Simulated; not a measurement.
# Ta2H: further runs on the relaxed cell, part 3 of 3

This session takes Ta2H and sets out to relax it again with other functionals.

DFT PBE, scalar-relativistic, plane waves, PAW. Steps at another level of theory say so in their titles or inputs.

### 4 Variant: mp_grid.shift [0.5, 0.5, 0.5]

File input.yaml:

```yaml
crystal:
  lattice:
    - [1.6894949032, -2.3656215121, 0.0]
    - [1.6894949032, 2.3656215121, 0.0]
    - [0.0, 0.0, 4.7584241321]
  atoms:
    - { symbol: Ta, position: [0.0, 0.5, 0.2639960988] }
    - { symbol: Ta, position: [0.5, 0.0, 0.7360039012] }
    - { symbol: H, position: [0.0, 0.0, 0.0] }
basis:
  ecutwfc: 420
kpoints:
  mp_grid: { grid: [16, 16, 10], shift: [0.5, 0.5, 0.5] }
hamiltonian:
  xc: pbe
  dispersion: d3bj
scf:
  occupations: { method: gaussian, width: 0.1 }
output:
  forces: true
  eigenvalues: true
  stress: true
```

On the command line:

```bash
$ dft run input.yaml --threads 1 --pin off --max-ram 2560MiB --backend cpu --events-out ev --progress --plain --runs-dir out
```

Log, shortened:

```text
Warning: RAYON_NUM_THREADS=1 ignored (pool sized by the plan → 1); use --threads N
[...]
Pseudopotentials: kind: paw
Pseudopotential: Ta, paw, valence charge 13, recommended cutoff 420 eV (normal), Ta.paw
Pseudopotential: H, paw, valence charge 1, recommended cutoff 420 eV (normal), H.paw
Functional definition: PBE
[...]
Crystal: 3 atoms, lattice volume = 38.036 Å³
[...]
  atom   3  H      0.00000000     0.00000000    -0.00000000
[...]
--- Stress (GPa, compression-positive) ---
        0.200142       0.000000      -0.000000
        0.000000       0.313789      -0.000000
       -0.000000      -0.000000      -0.065553
  P = ⅓ Tr σ = 0.1495 GPa (1.495 kbar)
--- Band table (eV; the first three rows and the last of 360) ---
  k-point 0: bands = ["-49.1962", "-49.0980", "-16.2906", "-15.5690", "-15.2724", "-15.2603", "-15.2343", "-15.2057", "8.4022", "13.6619", "15.0466", "17.4206", "18.4078", "18.4275", "18.8832", "21.1561", "21.6744", "21.7884"]
[...]
```

Run time: 19 s. Hardware: 1 thread of Arm Neoverse V1, shared host; peak memory 0.5 GiB.

| run | ending | energy change | pressure (GPa) | gap (eV) | force (eV/Å) | cycles | time |
| --- | --- | --- | --- | --- | --- | --- | --- |
| step 3 | converged | 0 | 0.0 | 0.00 | 0.00 | - | 3.6 min |
| variant | converged | +0.7 meV/atom | 0.1 | 0.00 | 0.00 | 7 | 19 s |

Changing the k-point mesh moves the energy by +0.7 meV/atom. The energy is not variational in the mesh, so the sign tells nothing.

### 5 Relaxed cells side by side

Lengths are those of the vectors of the cell that was run.

```
functional  a (Å)  b (Å)  c (Å)  volume (Å³/atom)  against the listed cell  gap on the mesh (eV)
       PBE  2.936  2.936  4.798             13.06                   +0.9 %                  0.00
       LDA  2.884  2.884  4.730             12.39                   -4.3 %                  0.00
PBE+D3(BJ)  2.907  2.907  4.758             12.68                   -2.0 %                  0.00
```

### 6 What came out

This closing draws on all 3 parts.

```
                                                       quantity          value
step 4, run with mp_grid.shift [0.5, 0.5, 0.5] (against step 3)  +0.7 meV/atom
```

In words: The volumes rise in the order LDA, PBE+D3(BJ), PBE, over 5.4 %. Spin-orbit coupling is left out for Ta.
